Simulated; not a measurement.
# LiBr (SMILES [Li][Br]): a chain of runs

Wanted: a structure relaxation (singlet LiBr, r2SCAN50/3-21G), then the harmonic vibrations (singlet LiBr, r2SCAN50/3-21G), then a single-point energy (singlet LiBr, MP2/aug-cc-pVDZ), then a single-point energy (doublet LiBr+, UMP2/aug-cc-pVDZ), then a structure relaxation (doublet LiBr+, U-r2SCAN50/3-21G) of BrLi. 

The results are computed with an electronic-structure code.

**Experimental background.**

From Huber and Herzberg, Constants of Diatomic Molecules, for the gas: bond length 2.17043 Å; harmonic wavenumber 563.16 cm⁻¹.


**1. The structure to begin with**

LiBr: 2 atoms, total charge 0, spin state singlet. SMILES: `[Li][Br]`. All atoms were displaced at random from a relaxed shape. The run starts from this shape.

Bond lengths: Li1–Br2 2.256 Å.

**2. A geometry optimisation at r2SCAN50/3-21G (run 1)**

The input, in.yaml:

```yaml
basis:
  gaussian:
    orbitals: 3-21G.json
crystal:
  periodic: [false, false, false]
  atoms:
    - {symbol: Li, position_ang: [-0.972717, 0.257371, -0.464219]}
    - {symbol: Br, position_ang: [0.977822, -0.289878, 0.529011]}
relax: {}
hamiltonian:
  xc: {name: r2SCAN50}
```

The basis set 3-21G is read from a file made from the Basis Set Exchange's data (not shown).

Launch:

```bash
dft run in.yaml --threads 1 --pin off --max-ram 2610MiB --events-out events.jsonl --progress --plain --runs-dir runs
```

Output:

```text
Warning: RAYON_NUM_THREADS=1 ignored (pool sized by the plan → 1); use --threads N
The last accepted step is kept in runs//last_step.txt (removed where the run ends without a failure and the disk answers)
[... 35 lines left out ...]
Total energy: -69913.30656807 eV, -2569.2666274354 hartree
[... 2 lines left out ...]
Dipole moment:    -1.325129     0.371782    -0.674766 e Å
```

Run time: 4.2 s. Hardware: 1 thread of Arm Neoverse V2, shared host.

Steps, from the record of the run:

```csv
step,energy from the first frame kept (eV),largest force (eV/Å)
1,0.0000,0.2407
2,-0.0039,0.0207
3,-0.0040,0.0003
```

After the run. Bond lengths: Li1–Br2 2.224 Å.

**3. Vibrational wavenumbers at r2SCAN50/3-21G (run 2)**

The input, molecule.yaml:

```yaml
crystal:
  periodic: [false, false, false]
  atoms:
    - {symbol: Li, position_ang: [-0.958737, 0.253449, -0.457100]}
    - {symbol: Br, position_ang: [0.963842, -0.285956, 0.521892]}
basis:
  gaussian: {orbitals: 3-21G.json}
hamiltonian: {xc: {name: r2SCAN50}}
phonons: {amplitude: 0.02, temperatures: {t_min: 300, t_max: 1500, t_step: 300}}
```

The basis set 3-21G is read from a file made from the Basis Set Exchange's data (not shown).

Launch:

```bash
dft run molecule.yaml --threads 1 --pin off --max-ram 2610MiB --events-out events.jsonl --progress --plain --runs-dir runs
```

Output:

```text
Warning: RAYON_NUM_THREADS=1 ignored (pool sized by the plan → 1); use --threads N
[... 80 lines left out ...]
Total energy: -69913.30656807 eV, -2569.2666274354 hartree
[... 2 lines left out ...]
Dipole moment:    -1.325130     0.371783    -0.674766 e Å
Vibrations: 580.71 cm⁻¹, zero-point energy 0.035999 eV
```

Run time: 9 s. Hardware: 1 thread of Arm Neoverse V2, shared host.

**4. The energy at MP2/aug-cc-pVDZ (run 3)**

The input, job.yaml:

```yaml
crystal:
  periodic: [false, false, false]
  atoms:
    - {symbol: Li, position_ang: [-0.958737, 0.253449, -0.457100]}
    - {symbol: Br, position_ang: [0.963842, -0.285956, 0.521892]}
basis:
  gaussian: {orbitals: aug-cc-pVDZ}
correlation: {method: mp2}
output: {orbitals: {seedname: orbitals}}
```

Launch:

```bash
dft run job.yaml --threads 1 --pin off --max-ram 2610MiB --events-out events.jsonl --progress --plain --runs-dir runs
```

Output:

```text
Warning: RAYON_NUM_THREADS=1 ignored (pool sized by the plan → 1); use --threads N
Functional definition: HF
  name "HF"
  exchange = exact_x
  correlation = 0
591 factors; integrals over basis functions are off by at most 5.9e-4 eV
mean field evaluation 1: about -70202.6756 eV, gradient 1.3e1 eV
mean field evaluation 2: about -70202.6963 eV, gradient 1.3e1 eV
mean field evaluation 4: about -70203.3210 eV, gradient 4.8e-1 eV
mean field evaluation 8: about -70203.3246 eV, gradient 1.1e-3 eV
mean field -70203.32463160 eV, -2579.9245946886 hartree, gradient 1.2e-6 eV, S^2 0.000000; 0 other end points of the search recorded, 0 dependent functions left out
9 core orbitals not correlated: weight in the atoms' cores, before any rotation towards them, 1.000 or more for the frozen orbitals, at most 0.000 for the correlated occupied ones
reference -70203.32463160 eV, -2579.9245946886 hartree; 10, 10 occupied and 40, 40 virtual orbitals, 591 factors
second order -4.06477982 eV of doubles, -0.00000000 eV of singles
Total energy: -70207.38941142 eV, -2580.0739725918 hartree
```

It took 0.58 s on 1 thread of Arm Neoverse V2, shared host.

**5. The doublet cation: a single-point energy at UMP2/aug-cc-pVDZ (run 4)**

The input, job.yaml:

```yaml
basis:
  gaussian:
    orbitals: aug-cc-pVDZ
crystal:
  periodic: [false, false, false]
  atoms:
    - symbol: Li
      position_ang: [-0.958737, 0.253449, -0.457100]
    - symbol: Br
      position_ang: [0.963842, -0.285956, 0.521892]
magnetization:
  spin_polarized: true
  initial_magnetization: 1
total_charge: 1
correlation:
  method: mp2
```

Launch:

```bash
dft run job.yaml --threads 1 --pin off --max-ram 2610MiB --events-out events.jsonl --progress --plain --runs-dir runs
```

Output (excerpt; [...] marks lines left out):

```text
Warning: RAYON_NUM_THREADS=1 ignored (pool sized by the plan → 1); use --threads N
[... 2 set-up lines as earlier in the session ...]
[...]
591 factors; integrals over basis functions are off by at most 5.9e-4 eV
[...]
mean field -70194.96392475 eV, -2579.6173443790 hartree, gradient 8.7e-6 eV, S^2 0.756498; 9 other end points of the search recorded, 0 dependent functions left out
9 core orbitals not correlated: weight in the atoms' cores, before any rotation towards them, 1.000 or more for the frozen orbitals, at most 0.000 for the correlated occupied ones
reference -70194.96392475 eV, -2579.6173443790 hartree; 10, 9 occupied and 40, 41 virtual orbitals, 591 factors
second order -3.15491652 eV of doubles, -0.00000000 eV of singles
Total energy: -70198.11884127 eV, -2579.7332854228 hartree
```

Run time: 1.9 s. Hardware: 1 thread of Arm Neoverse V2, shared host; peak memory 0.11 GiB.

**6. The doublet cation: a structure relaxation at U-r2SCAN50/3-21G (run 5)**

The input, run.yaml:

```yaml
crystal:
  periodic: [false, false, false]
  atoms:
    - {symbol: Li, position_ang: [-0.958737, 0.253449, -0.457100]}
    - {symbol: Br, position_ang: [0.963842, -0.285956, 0.521892]}
basis:
  gaussian: {orbitals: 3-21G.json}
total_charge: 1
magnetization: {spin_polarized: true, initial_magnetization: 1}
hamiltonian: {xc: {name: r2SCAN50}}
relax: {}
```

The basis set 3-21G is read from a file made from the Basis Set Exchange's data (not shown).

Launch:

```bash
dft run run.yaml --threads 1 --pin off --max-ram 2610MiB --events-out events.jsonl --progress --plain --runs-dir runs
```

Output (excerpt; [...] marks lines left out):

```text
Warning: RAYON_NUM_THREADS=1 ignored (pool sized by the plan → 1); use --threads N
[... 1 set-up line as earlier in the session ...]
[... 48 lines left out ...]
Total energy: -69904.39543398 eV, -2568.9391492976 hartree
[... 2 lines left out ...]
Dipole moment:    -1.814595     0.509109    -0.924006 e Å
```

It took 11 s on 1 thread of Arm Neoverse V2, shared host; peak memory 0.13 GiB.

Steps, from the record of the run:

```csv
step,energy from the first frame kept (eV),largest force (eV/Å)
1,0.0000,1.8927
2,-0.2578,0.4669
3,-0.2835,0.2039
4,-0.2910,0.0444
5,-0.2914,0.0008
```

After the run. Bond lengths: Li1–Br2 2.622 Å.

**7. Summary of results**

```
                                                                               quantity           value
                                         run 1, r2SCAN50/3-21G: total energy at the end  -2569.26663 Eh
                                                   run 1, r2SCAN50/3-21G: dipole moment          7.36 D
                                                     run 1, r2SCAN50/3-21G: bond length         2.224 Å
                                        run 2, r2SCAN50/3-21G: largest force on an atom      0.000 eV/Å
                                             run 2, r2SCAN50/3-21G: harmonic wavenumber        581 cm⁻¹
                                               run 2, r2SCAN50/3-21G: zero-point energy      3.5 kJ/mol
                                                   run 3, MP2/aug-cc-pVDZ: total energy  -2580.07397 Eh
                            run 3, MP2/aug-cc-pVDZ: HOMO energy (Hartree–Fock orbitals)        -9.55 eV
                            run 3, MP2/aug-cc-pVDZ: LUMO energy (Hartree–Fock orbitals)        -0.49 eV
                          run 3, MP2/aug-cc-pVDZ: HOMO–LUMO gap (Hartree–Fock orbitals)         9.06 eV
                    run 3, MP2/aug-cc-pVDZ: correlation energy (9 core orbitals frozen)      -149.4 mEh
                                                    doublet cation, run 4: total energy  -2579.73329 Eh
                     doublet cation, run 4: correlation energy (9 core orbitals frozen)      -115.9 mEh
                               doublet cation, run 4: ⟨S²⟩ of the reference determinant           0.756
                                         doublet cation, run 5: total energy at the end  -2568.93915 Eh
                                                     doublet cation, run 5: bond length         2.622 Å
                                                            doublet cation, run 5: ⟨S²⟩           0.751
                    vertical ionisation energy (to the doublet cation), MP2/aug-cc-pVDZ        9.271 eV
adiabatic ionisation energy (to the doublet cation, no zero-point term), r2SCAN50/3-21G        8.911 eV
```

In words: At MP2/aug-cc-pVDZ: removing an electron at fixed nuclei costs 9.27 eV (214 kcal/mol). At r2SCAN50/3-21G: the adiabatic ionisation energy (to the doublet cation, no zero-point term) is 8.91 eV (205 kcal/mol). The optimisation (run 1, r2SCAN50/3-21G) took 2 steps and changed the energy by -0.004 eV. The one mode is real, so the shape is a minimum at this level. At r2SCAN50/3-21G: Experiment gives 563 cm⁻¹ for the harmonic wavenumber (Huber and Herzberg, Constants of Diatomic Molecules), so the computed value is 18 cm⁻¹ (3 %) too high. The optimisation (doublet cation, run 5) took 4 steps and changed the energy by -0.291 eV.
